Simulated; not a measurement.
# CH₇BN₂: trial inputs and their diagnosis

Aim: try 3 inputs for CH₇BN₂ as typed, read how each ends, and find what has to change.

Computed with an electronic-structure code, Gaussian basis. Level: the settings change from run to run.

### Step 1. The geometry

An earlier PBE0-D4 in a triple-zeta def2 set relaxation fixed the geometry.

11 atoms, charge 0, spin multiplicity 1.

Atoms are counted from 1 here; the program's logs count them from 0.

Bond lengths: B1–C2 1.565 Å, B1–N3 1.602 Å, B1–H5 1.200 Å, B1–H6 1.199 Å, C2–N3 1.521 Å, C2–N4 1.416 Å, C2–H7 1.088 Å, N3–H8 1.010 Å, N3–H9 1.009 Å, N4–H10 1.009 Å, N4–H11 1.008 Å. Angles: C2–B1–N3 57.4°, C2–B1–H5 117.7°, C2–B1–H6 119.1°, N3–B1–H5 112.6°, N3–B1–H6 113.1°, H5–B1–H6 119.9°, B1–C2–N3 62.5°, B1–C2–N4 121.8°, B1–C2–H7 120.0°, N3–C2–N4 112.0°, N3–C2–H7 109.1°, N4–C2–H7 116.0°, B1–N3–C2 60.1°, B1–N3–H8 119.4°, B1–N3–H9 122.0°, C2–N3–H8 111.9°, C2–N3–H9 118.0°, H8–N3–H9 113.8° and more.

### Step 2. Try 1

Input file in.yaml:

```yaml
crystal:
  periodic: [false, false, false]
  atoms:
    - {symbol: B, position_ang: [-1.083212, 0.580738, 0.149895]}
    - {symbol: C, position_ang: [0.440969, 0.326478, -0.098620]}
    - {symbol: N, position_ang: [-0.224912, -0.445841, 1.030120]}
    - {symbol: N, position_ang: [0.896506, -0.528338, -1.130943]}
    - {symbol: H, position_ang: [-1.866350, 0.025997, -0.571252]}
    - {symbol: H, position_ang: [1.481634, 1.053902, 0.321466]}
    - {symbol: H, position_ang: [1.181634, 1.003902, 0.321466]}
    - {symbol: H, position_ang: [-0.277393, -1.434361, 0.830673]}
    - {symbol: H, position_ang: [0.054138, -0.235944, 1.976330]}
    - {symbol: H, position_ang: [1.899204, -0.577802, -1.228212]}
    - {symbol: H, position_ang: [0.463858, -0.328528, -2.018817]}
basis:
  gaussian: {orbitals: aug-pcseg-2}
hamiltonian: {xc: {name: HSE06}}
output: {forces: true}
```

On the command line:

```sh
> dft run in.yaml --threads 2 --pin off --events-out ev --progress --plain --max-ram 4352MiB
```

Log:

```text
Functional definition: HSE06
  name "HSE06"
  cite "Heyd, Scuseria & Ernzerhof, J. Chem. Phys. 118, 8207 (2003) doi:10.1063/1.1564060"
  cite "Krukau, Vydrov, Izmaylov & Scuseria, J. Chem. Phys. 125, 224106 (2006) doi:10.1063/1.2404663"
  cite "Heyd & Scuseria, J. Chem. Phys. 120, 7274 (2004) doi:10.1063/1.1668634"
  cite "Ernzerhof & Perdew, J. Chem. Phys. 109, 3313 (1998) doi:10.1063/1.476928"
  cite "Perdew, Burke & Ernzerhof, Phys. Rev. Lett. 77, 3865 (1996) doi:10.1103/PhysRevLett.77.3865"
  parent pbe
  parameter a = 0.25
  parameter omega = 0.11/bohr
  # The whole range is PBE's own exchange, as in plane waves. The composition of these papers is wPBEh.
  exchange = pbe_x - a*pbe_x_sr(omega) + a*exact_x_sr(omega)
  correlation = pbe_c
1199 factors; their error is unknown
174 factors; integrals over basis functions are off by at most 1.4e-6 eV
mean field evaluation 1: about -4768.9320 eV, gradient 7.3e1 eV
mean field evaluation 2: about -4741.8119 eV, gradient 1.2e2 eV
mean field evaluation 4: about -4779.6619 eV, gradient 2.5e1 eV
mean field evaluation 8: about -4781.7462 eV, gradient 1.8e-1 eV
mean field evaluation 16: about -4781.7377 eV, gradient 9.2e-3 eV
mean field -4781.73774463 eV, -175.7256209371 hartree, gradient 2.0e-5 eV, S^2 0.000000; 0 other end points of the search recorded, 1 dependent functions left out
the calculation of the forces begins
reference -4781.73782260 eV, -175.7256238022 hartree; 16, 16 occupied and 328, 328 virtual orbitals, 1199 factors
Total energy: -4781.73782260 eV, -175.7256238022 hartree
Atom 0 at    -1.083212     0.580738     0.149895 Å, force     2.462208    -0.526577    -0.088515 eV/Å
Atom 1 at     0.440969     0.326478    -0.098620 Å, force   -11.657211    -7.425087    -3.246495 eV/Å
Atom 2 at    -0.224912    -0.445841     1.030120 Å, force     0.727205     1.507477    -1.043291 eV/Å
Atom 3 at     0.896506    -0.528338    -1.130943 Å, force     0.636728     1.387751     1.274484 eV/Å
Atom 4 at    -1.866350     0.025997    -0.571252 Å, force     0.001157     0.569724     0.001682 eV/Å
Atom 5 at     1.481634     1.053902     0.321466 Å, force   113.137526    19.646022     0.574502 eV/Å
Atom 6 at     1.181634     1.003902     0.321466 Å, force  -106.363008   -14.650431     2.154467 eV/Å
Atom 7 at    -0.277393    -1.434361     0.830673 Å, force     0.180350    -0.447440     0.096368 eV/Å
Atom 8 at     0.054138    -0.235944     1.976330 Å, force     0.110041    -0.044888     0.407433 eV/Å
Atom 9 at     1.899204    -0.577802    -1.228212 Å, force     0.717750    -0.238475    -0.177602 eV/Å
Atom 10 at     0.463858    -0.328528    -2.018817 Å, force     0.047255     0.221924     0.046967 eV/Å
Dipole moment:     0.837300    -0.464410     0.058385 e Å
```

Run time: 16 s. Hardware: 2 threads of Arm Neoverse V1, shared host; peak memory 1.2 GiB.

What is wrong: It ended without an error, which proves nothing about the input. One atom was put on top of another. The shortest distance is 0.30 Å (H6–H7), against 1.01 Å in the relaxed molecule. Its energy is no property of the relaxed molecule. Fix: restore the atom's position.

### Step 3. Try 2

Input file in.yaml:

```yaml
crystal:
  periodic: [false, false, false]
  atoms:
    - {symbol: B, position_ang: [-1.083212, 0.580738, 0.149895]}
    - {symbol: C, position_ang: [0.440969, 0.326478, -0.098620]}
    - {symbol: N, position_ang: [-0.224912, -0.445841, 1.030120]}
    - {symbol: N, position_ang: [0.896506, -0.528338, -1.130943]}
    - {symbol: H, position_ang: [-1.866350, 0.025997, -0.571252]}
    - {symbol: H, position_ang: [-1.419042, 1.556601, 0.759960]}
    - {symbol: H, position_ang: [1.181634, 1.003902, 0.321466]}
    - {symbol: H, position_ang: [-0.277393, -1.434361, 0.830673]}
    - {symbol: H, position_ang: [0.054138, -0.235944, 1.976330]}
    - {symbol: D, position_ang: [1.899204, -0.577802, -1.228212]}
    - {symbol: H, position_ang: [0.463858, -0.328528, -2.018817]}
basis:
  gaussian: {orbitals: def2-SVP}
hamiltonian: {xc: {name: B2GP-PLYP}}
output: {forces: true}
```

The command is unchanged.

Log:

```text
Error: YAML parse error: error: line 13 column 16: `D` is not an element symbol (H … Og, case-exact)
  --> <input>:13:16
   |
11 |     - {symbol: H, position_ang: [-0.277393, -1.434361, 0.830673]}
12 |     - {symbol: H, position_ang: [0.054138, -0.235944, 1.976330]}
13 |     - {symbol: D, position_ang: [1.899204, -0.577802, -1.228212]}
   |                ^ `D` is not an element symbol (H … Og, case-exact)
14 |     - {symbol: H, position_ang: [0.463858, -0.328528, -2.018817]}
15 | basis:
   |
```

Wall time 0.05 s (2 threads of Arm Neoverse V1, shared host).

What is wrong: Refused before any calculation. An element symbol is wrong. Cure: correct the symbol.

### Step 4. Try 3

Input file in.yaml:

```yaml
crystal:
  periodic: [false, false, false]
  atoms:
    - {symbol: B, position_ang: [-1.083212, 0.580738, 0.149895]}
    - {symbol: C, position_ang: [0.440969, 0.326478, -0.098620]}
    - {symbol: N, position_ang: [-0.224912, -0.445841, 1.030120]}
    - {symbol: N, position_ang: [0.896506, -0.528338, -1.130943]}
    - {symbol: H, position_ang: [-1.866350, 0.025997, -0.571252]}
    - {symbol: H, position_ang: [-1.419042, 1.556601, 0.759960]}
    - {symbol: H, position_ang: [1.181634, 1.003902, 0.321466]}
    - {symbol: H, position_ang: [-0.277393, -1.434361, 0.830673]}
    - {symbol: H, position_ang: [0.054138, -0.235944, 1.976330]}
    - {symbol: H, position_ang: [1.899204, -0.577802, -1.228212]}
    - {symbol: H, position_ang: [0.463858, -0.328528, -2.018817]}
basis:
  gaussian: {orbitals: cc-pVTZ, fitting: {mean_field: def2-universal-jkfit}}
hamiltonian: {xc: {name: B2PLYP}, dispersion: d2}
output: {forces: true}
```

Same command.

Log:

```text
Error: YAML parse error: error: line 17 column 47: hamiltonian.dispersion: `d2` is not `none`, `rvv10`, `d3bj`, `d3bjatm`, `d4` or a map `{method: …, s8: …, a1: …, a2_bohr: …}` (numbers without units, a2 in bohr) or `{method: …, functional: …}`
  --> <input>:17:47
   |
15 | basis:
16 |   gaussian: {orbitals: cc-pVTZ, fitting: {mean_field: def2-universal-jkfit}}
17 | hamiltonian: {xc: {name: B2PLYP}, dispersion: d2}
   |                                               ^ hamiltonian.dispersion: `d2` is not `none`, `rvv10`, `d3bj`, `d3bjatm`, `d4` or a map `{method: …, s8: …, a1: …, a2_bohr: …}` (numbers without units, a2 in bohr) or `{method: …, functional: …}`
18 | output: {forces: true}
   |
```

It took 0.05 s on 2 threads of Arm Neoverse V1, shared host.

**Diagnosis.** Refused before any calculation. d2 isn't among the dispersion terms that the program offers. Fix: name d3bj, d3bjatm, d4 or rvv10, or leave the key out.

### Step 5. Summary

| try | level | ended | cause | time |
| --- | --- | --- | --- | --- |
| 1 | HSE06/aug-pcseg-2 | converged | one atom was put on top of another | 16 s |
| 2 | B2GP-PLYP/def2-SVP | refused | an element symbol is wrong | 0.05 s |
| 3 | B2PLYP/cc-pVTZ | refused | d2 isn't among the dispersion terms that the program offers | 0.05 s |

**Reading.** 1 converged, 2 refused. A refusal costs next to no computing time. The dangerous case is the input that converges on a wrong geometry, charge, spin, basis or grid: often only a look at the input shows it.
